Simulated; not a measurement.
**C₂H₅ClO₂Si: single points with varied inputs**

How do the results and run time of C₂H₅ClO₂Si respond when the settings are drawn wide?

Method: the settings change from run to run; program: unnamed code, Gaussian basis.

### 1 The geometry

An earlier PBE0-D4 in a triple-zeta def2 set relaxation fixed the geometry.

11 atoms, charge 0, spin multiplicity 1.

Atoms are counted from 1 here; the program's logs count them from 0.

Bond lengths: C1–C2 1.491 Å, C1–H7 1.087 Å, C1–H8 1.092 Å, C1–H9 1.092 Å, C2–O3 1.206 Å, C2–O4 1.342 Å, O4–Si5 1.689 Å, Si5–Cl6 2.045 Å, Si5–H10 1.472 Å, Si5–H11 1.472 Å. Angles: C2–C1–H7 110.0°, C2–C1–H8 109.5°, C2–C1–H9 109.5°, H7–C1–H8 110.3°, H7–C1–H9 110.3°, H8–C1–H9 107.2°, C1–C2–O3 125.9°, C1–C2–O4 113.6°, O3–C2–O4 120.5°, C2–O4–Si5 112.9°, O4–Si5–Cl6 103.2°, O4–Si5–H10 111.0°, O4–Si5–H11 111.0°, Cl6–Si5–H10 108.0°, Cl6–Si5–H11 108.0°, H10–Si5–H11 114.9°.

Coordinates:

| atom | x (Å) | y (Å) | z (Å) |
| --- | --- | --- | --- |
| C1 | 0.1330 | -1.9817 | -0.1272 |
| C2 | 0.3967 | -0.5177 | -0.2249 |
| O3 | 1.3639 | -0.0048 | -0.7320 |
| O4 | -0.5684 | 0.2385 | 0.3198 |
| Si5 | -0.2525 | 1.8930 | 0.1997 |
| Cl6 | -1.8764 | 2.7466 | 1.1035 |
| H7 | 0.9489 | -2.5371 | -0.5822 |
| H8 | -0.8096 | -2.2162 | -0.6256 |
| H9 | 0.0212 | -2.2628 | 0.9218 |
| H10 | 0.9443 | 2.2593 | 0.9754 |
| H11 | -0.2356 | 2.3259 | -1.2076 |

### 2 HSE06/6-31G

Set apart from the defaults: a grid of angular degree 23, high accuracy.

in.yaml reads:

```yaml
crystal:
  periodic: [false, false, false]
  atoms:
    - {symbol: C, position_ang: [0.133044, -1.981740, -0.127203]}
    - {symbol: C, position_ang: [0.396684, -0.517733, -0.224929]}
    - {symbol: O, position_ang: [1.363861, -0.004786, -0.731956]}
    - {symbol: O, position_ang: [-0.568373, 0.238522, 0.319786]}
    - {symbol: Si, position_ang: [-0.252530, 1.893014, 0.199661]}
    - {symbol: Cl, position_ang: [-1.876407, 2.746553, 1.103543]}
    - {symbol: H, position_ang: [0.948889, -2.537092, -0.582213]}
    - {symbol: H, position_ang: [-0.809615, -2.216179, -0.625623]}
    - {symbol: H, position_ang: [0.021225, -2.262796, 0.921808]}
    - {symbol: H, position_ang: [0.944264, 2.259301, 0.975359]}
    - {symbol: H, position_ang: [-0.235643, 2.325937, -1.207634]}
basis:
  gaussian: {orbitals: 6-31G, final_grid: {core_spheres: 8, valence_spheres: 7, degree: 23}}
hamiltonian: {xc: {name: HSE06}}
accuracy: high
output: {forces: true}
```

Run with:

```sh
dft run in.yaml --threads 4 --pin off --events-out ev --progress --plain --max-ram 10444MiB
```

The log of the run, cut to the lines that bear on the results:

```text
Functional definition: HSE06
  name "HSE06"
  cite "Heyd, Scuseria & Ernzerhof, J. Chem. Phys. 118, 8207 (2003) doi:10.1063/1.1564060"
  cite "Krukau, Vydrov, Izmaylov & Scuseria, J. Chem. Phys. 125, 224106 (2006) doi:10.1063/1.2404663"
  cite "Heyd & Scuseria, J. Chem. Phys. 120, 7274 (2004) doi:10.1063/1.1668634"
  cite "Ernzerhof & Perdew, J. Chem. Phys. 109, 3313 (1998) doi:10.1063/1.476928"
  cite "Perdew, Burke & Ernzerhof, Phys. Rev. Lett. 77, 3865 (1996) doi:10.1103/PhysRevLett.77.3865"
  parent pbe
[...]
  # The whole range is PBE's own exchange, as in plane waves. The composition of these papers is wPBEh.
[...]
1796 factors; integrals over basis functions are off by at most 5.2e-9 eV
138 factors; integrals over basis functions are off by at most 1.1e-9 eV
[...]
mean field -26632.28422917 eV, -978.7183934113 hartree, gradient 8.1e-8 eV, S^2 0.000000; 0 other end points of the search recorded, 0 dependent functions left out
[...]
reference -26632.28423283 eV, -978.7183935459 hartree; 32, 32 occupied and 40, 40 virtual orbitals, 1796 factors
Total energy: -26632.28423283 eV, -978.7183935459 hartree
Atom 0 at     0.133044    -1.981740    -0.127203 Å, force    -0.030035     0.142852     0.019741 eV/Å
Atom 1 at     0.396684    -0.517733    -0.224929 Å, force    -1.205959    -2.476647     0.578176 eV/Å
Atom 2 at     1.363861    -0.004786    -0.731956 Å, force     2.147257     1.154068    -1.125692 eV/Å
Atom 3 at    -0.568373     0.238522     0.319786 Å, force    -1.059887    -1.462099     0.527686 eV/Å
Atom 4 at    -0.252530     1.893014     0.199661 Å, force     1.668207     1.670805    -0.850687 eV/Å
Atom 5 at    -1.876407     2.746553     1.103543 Å, force    -1.828518     0.956762     1.017546 eV/Å
Atom 6 at     0.948889    -2.537092    -0.582213 Å, force     0.053300    -0.046938    -0.030050 eV/Å
Atom 7 at    -0.809615    -2.216179    -0.625623 Å, force    -0.059765    -0.049153    -0.041029 eV/Å
Atom 8 at     0.021225    -2.262796     0.921808 Å, force     0.000244    -0.051822     0.069749 eV/Å
Atom 9 at     0.944264     2.259301     0.975359 Å, force     0.295411     0.073172     0.172140 eV/Å
Atom 10 at    -0.235643     2.325937    -1.207634 Å, force     0.019745     0.089000    -0.337582 eV/Å
Dipole moment:     0.152459    -0.379661    -0.094228 e Å
```

It took 1.9 s on 4 threads of Arm Neoverse V2, shared host.

Largest force 2.815 eV/Å, dipole 2.02 D.

### 3 PBEsol/6-31G

Options: D3(BJ) with three-body dispersion.

in.yaml, as its differences from that of step 2:

```diff
@@ -15,5 +15,3 @@
 basis:
-  gaussian: {orbitals: 6-31G, final_grid: {core_spheres: 8, valence_spheres: 7, degree: 23}}
-hamiltonian: {xc: {name: HSE06}}
-accuracy: high
-output: {forces: true}
+  gaussian: {orbitals: 6-31G}
+hamiltonian: {xc: {name: PBEsol}, dispersion: d3bjatm}
```

The command is unchanged.

The log of the run:

```text
Functional definition: PBEsol
  name "PBEsol"
  cite "Perdew et al., Phys. Rev. Lett. 100, 136406 (2008) doi:10.1103/PhysRevLett.100.136406"
  cite "Perdew, Burke & Ernzerhof, Phys. Rev. Lett. 77, 3865 (1996) doi:10.1103/PhysRevLett.77.3865"
  parent pbesol
  exchange = pbesol_x
  correlation = pbesol_c
844 factors; integrals over basis functions are off by at most 1.7e-4 eV
mean field evaluation 1: about -26567.1612 eV, gradient 6.4e1 eV
mean field evaluation 2: about -26546.4462 eV, gradient 1.2e2 eV
mean field evaluation 4: about -26575.1096 eV, gradient 1.1e1 eV
mean field evaluation 8: about -26575.2960 eV, gradient 6.6e-1 eV
mean field evaluation 16: about -26575.2973 eV, gradient 2.7e-5 eV
mean field -26575.29732845 eV, -976.6241634370 hartree, gradient 2.9e-5 eV, S^2 0.000000; 0 other end points of the search recorded, 0 dependent functions left out
reference -26575.29736139 eV, -976.6241646475 hartree; 32, 32 occupied and 40, 40 virtual orbitals, 844 factors
Total energy: -26575.40185833 eV, -976.6280048394 hartree
```

Wall time 0.7 s (4 threads of Arm Neoverse V2, shared host).

### 4 wB97/def2-TZVP

This run has high accuracy, the search for lower states set to full.

in.yaml, as its differences from that of step 3:

```diff
@@ -15,3 +15,5 @@
 basis:
-  gaussian: {orbitals: 6-31G}
-hamiltonian: {xc: {name: PBEsol}, dispersion: d3bjatm}
+  gaussian: {orbitals: def2-TZVP}
+hamiltonian: {xc: {name: wB97}}
+accuracy: high
+scf: {lower_state_search: full}
```

The command is unchanged.

The log of the run, cut to the lines that bear on the results:

```text
Functional definition: wB97
  name "wB97"
  cite "Chai & Head-Gordon, J. Chem. Phys. 128, 084106 (2008) doi:10.1063/1.2834918"
  cite "Becke, J. Chem. Phys. 107, 8554 (1997) doi:10.1063/1.475007"
[...]
  # The coefficients of nought are those of the uniform gas.
[...]
      + integral(e_c_pw_opposite_spin*poly(b97_u_opposite, 1, cos1, cos2, cos3, cos4))
4127 factors; integrals over basis functions are off by at most 3.1e-8 eV
785 factors; integrals over basis functions are off by at most 1.2e-8 eV
[...]
mean field -26654.80396375 eV, -979.5459783927 hartree, gradient 3.6e-8 eV, S^2 0.000000; 0 other end points of the search recorded, 0 dependent functions left out
reference -26654.80396261 eV, -979.5459783508 hartree; 32, 32 occupied and 196, 196 virtual orbitals, 4127 factors
Total energy: -26654.80396261 eV, -979.5459783508 hartree
```

Wall time 27 s (4 threads of Arm Neoverse V2, shared host); peak memory 1.8 GiB.

### 5 r2SCAN50/aug-pcseg-2

Options: density fitting with cc-pVTZ-jkfit, D4 dispersion, high accuracy.

in.yaml, as its differences from that of step 4:

```diff
@@ -15,5 +15,5 @@
 basis:
-  gaussian: {orbitals: def2-TZVP}
-hamiltonian: {xc: {name: wB97}}
+  gaussian: {orbitals: aug-pcseg-2, fitting: {mean_field: cc-pVTZ-jkfit}}
+hamiltonian: {xc: {name: r2SCAN50}, dispersion: d4}
 accuracy: high
-scf: {lower_state_search: full}
+output: {forces: true}
```

Same command.

The log of the run:

```text
Functional definition: r2SCAN50
  name "r2SCAN50"
  cite "Bursch, Neugebauer, Ehlert & Grimme, J. Chem. Phys. 156, 134105 (2022) doi:10.1063/5.0086040"
  cite "Furness, Kaplan, Ning, Perdew & Sun, J. Phys. Chem. Lett. 11, 8208 (2020) doi:10.1021/acs.jpclett.0c02405"
  cite "Furness, Kaplan, Ning, Perdew & Sun, J. Phys. Chem. Lett. 11, 9248 (2020) doi:10.1021/acs.jpclett.0c03077"
  parent r2scan
  parameter a = 0.5
  parameter k0 = 0.174
  parameter k1 = 0.065
  parameter a1 = 4.9479
  exchange = (1 - a)*r2scan_x(k0 = k0, k1 = k1, a1 = a1) + a*exact_x
  correlation = r2scan_c
708 factors; integrals over basis functions are off by at most 9.4e-1 eV
mean field evaluation 1: about -26644.2202 eV, gradient 5.4e1 eV
mean field evaluation 2: about -26645.2666 eV, gradient 5.0e1 eV
mean field evaluation 4: about -26649.3760 eV, gradient 2.4e0 eV
mean field evaluation 8: about -26649.3889 eV, gradient 5.5e-2 eV
mean field evaluation 16: about -26649.3889 eV, gradient 1.8e-5 eV
mean field -26649.38893360 eV, -979.3469797050 hartree, gradient 6.2e-8 eV, S^2 0.000000; 0 other end points of the search recorded, 0 dependent functions left out
the calculation of the forces begins
reference -26649.38893525 eV, -979.3469797657 hartree; 32, 32 occupied and 367, 367 virtual orbitals, 708 factors
Total energy: -26649.47355506 eV, -979.3500894866 hartree
Atom 0 at     0.133044    -1.981740    -0.127203 Å, force     0.006676    -0.050978    -0.005682 eV/Å
Atom 1 at     0.396684    -0.517733    -0.224929 Å, force     0.391012     0.535648    -0.193495 eV/Å
Atom 2 at     1.363861    -0.004786    -0.731956 Å, force    -1.124291    -0.519323     0.591386 eV/Å
Atom 3 at    -0.568373     0.238522     0.319786 Å, force     0.767196     0.175334    -0.409690 eV/Å
Atom 4 at    -0.252530     1.893014     0.199661 Å, force    -0.107166    -0.295990     0.048804 eV/Å
Atom 5 at    -1.876407     2.746553     1.103543 Å, force     0.206344    -0.111614    -0.115087 eV/Å
Atom 6 at     0.948889    -2.537092    -0.582213 Å, force    -0.265579     0.202283     0.148671 eV/Å
Atom 7 at    -0.809615    -2.216179    -0.625623 Å, force     0.307485     0.111584     0.158268 eV/Å
Atom 8 at     0.021225    -2.262796     0.921808 Å, force     0.041221     0.126474    -0.338320 eV/Å
Atom 9 at     0.944264     2.259301     0.975359 Å, force    -0.221705    -0.080614    -0.146557 eV/Å
Atom 10 at    -0.235643     2.325937    -1.207634 Å, force    -0.001195    -0.092805     0.261702 eV/Å
Dipole moment:    -0.054824    -0.408444     0.017023 e Å
```

It took 32 s on 4 threads of Arm Neoverse V2, shared host; peak memory 1.1 GiB.

Largest force 1.372 eV/Å, dipole 1.98 D.

### 6 BHLYP/def2-mTZVP

Set apart from the defaults: coordinates scaled by 1.12, density fitting with cc-pVTZ-jkfit, a grid of angular degree 23, a point charge of -1.00 e beside it, D4 dispersion.

in.yaml reads:

```yaml
crystal:
  periodic: [false, false, false]
  atoms:
    - {symbol: C, position_ang: [0.149009, -2.219549, -0.142467]}
    - {symbol: C, position_ang: [0.444286, -0.579861, -0.251921]}
    - {symbol: O, position_ang: [1.527525, -0.005360, -0.819791]}
    - {symbol: O, position_ang: [-0.636577, 0.267145, 0.358160]}
    - {symbol: Si, position_ang: [-0.282834, 2.120176, 0.223620]}
    - {symbol: Cl, position_ang: [-2.101576, 3.076139, 1.235968]}
    - {symbol: H, position_ang: [1.062756, -2.841543, -0.652078]}
    - {symbol: H, position_ang: [-0.906768, -2.482120, -0.700698]}
    - {symbol: H, position_ang: [0.023772, -2.534332, 1.032425]}
    - {symbol: H, position_ang: [1.057576, 2.530417, 1.092402]}
    - {symbol: H, position_ang: [-0.263920, 2.605049, -1.352550]}
basis:
  gaussian: {orbitals: def2-mTZVP, fitting: {mean_field: cc-pVTZ-jkfit}, final_grid: {core_spheres: 8, valence_spheres: 7, degree: 23}, point_charges: [{charge: -1.00, position_ang: [4.782, 0.732, 0.884]}]}
hamiltonian: {xc: {name: BHLYP}, dispersion: d4}
output: {forces: true}
```

Launched as before.

The log of the run, cut to the lines that bear on the results:

```text
Functional definition: BHLYP
  name "BHLYP"
  cite "Becke, J. Chem. Phys. 98, 1372 (1993) doi:10.1063/1.464304"
  cite "Becke, Phys. Rev. A 38, 3098 (1988) doi:10.1103/PhysRevA.38.3098"
  cite "Lee, Yang & Parr, Phys. Rev. B 37, 785 (1988) doi:10.1103/PhysRevB.37.785"
[...]
708 factors; integrals over basis functions are off by at most 1.9e-1 eV
[...]
mean field -26647.65203666 eV, -979.2831499200 hartree, gradient 6.6e-5 eV, S^2 0.000000; 0 other end points of the search recorded, 0 dependent functions left out
[...]
reference -26647.65224180 eV, -979.2831574588 hartree; 32, 32 occupied and 113, 113 virtual orbitals, 708 factors
Total energy: -26647.95433045 eV, -979.2942590118 hartree
Atom 0 at     0.149009    -2.219549    -0.142467 Å, force    -0.272402     0.115342     0.187849 eV/Å
Atom 1 at     0.444286    -0.579861    -0.251921 Å, force     3.911791     3.395098    -1.931895 eV/Å
Atom 2 at     1.527525    -0.005360    -0.819791 Å, force    -8.262078    -4.075061     4.054648 eV/Å
Atom 3 at    -0.636577     0.267145     0.358160 Å, force     3.847310     0.611510    -2.166001 eV/Å
Atom 4 at    -0.282834     2.120176     0.223620 Å, force     0.406535    -1.481878     0.133061 eV/Å
Atom 5 at    -2.101576     3.076139     1.235968 Å, force     1.968895    -1.141573    -1.178340 eV/Å
Atom 6 at     1.062756    -2.841543    -0.652078 Å, force    -2.558989     2.029062     1.470700 eV/Å
Atom 7 at    -0.906768    -2.482120    -0.700698 Å, force     2.993016     0.895405     1.518441 eV/Å
Atom 8 at     0.023772    -2.534332     1.032425 Å, force     0.441799     1.046262    -3.327525 eV/Å
Atom 9 at     1.057576     2.530417     1.092402 Å, force    -2.250837    -0.660263    -1.332032 eV/Å
Atom 10 at    -0.263920     2.605049    -1.352550 Å, force    -0.220996    -0.769761     2.493324 eV/Å
Dipole moment:     0.466669    -0.430791    -0.047661 e Å
```

It took 1.1 s on 4 threads of Arm Neoverse V2, shared host.

Largest force 10.065 eV/Å, dipole 3.06 D.

[end of part 1 of 2]
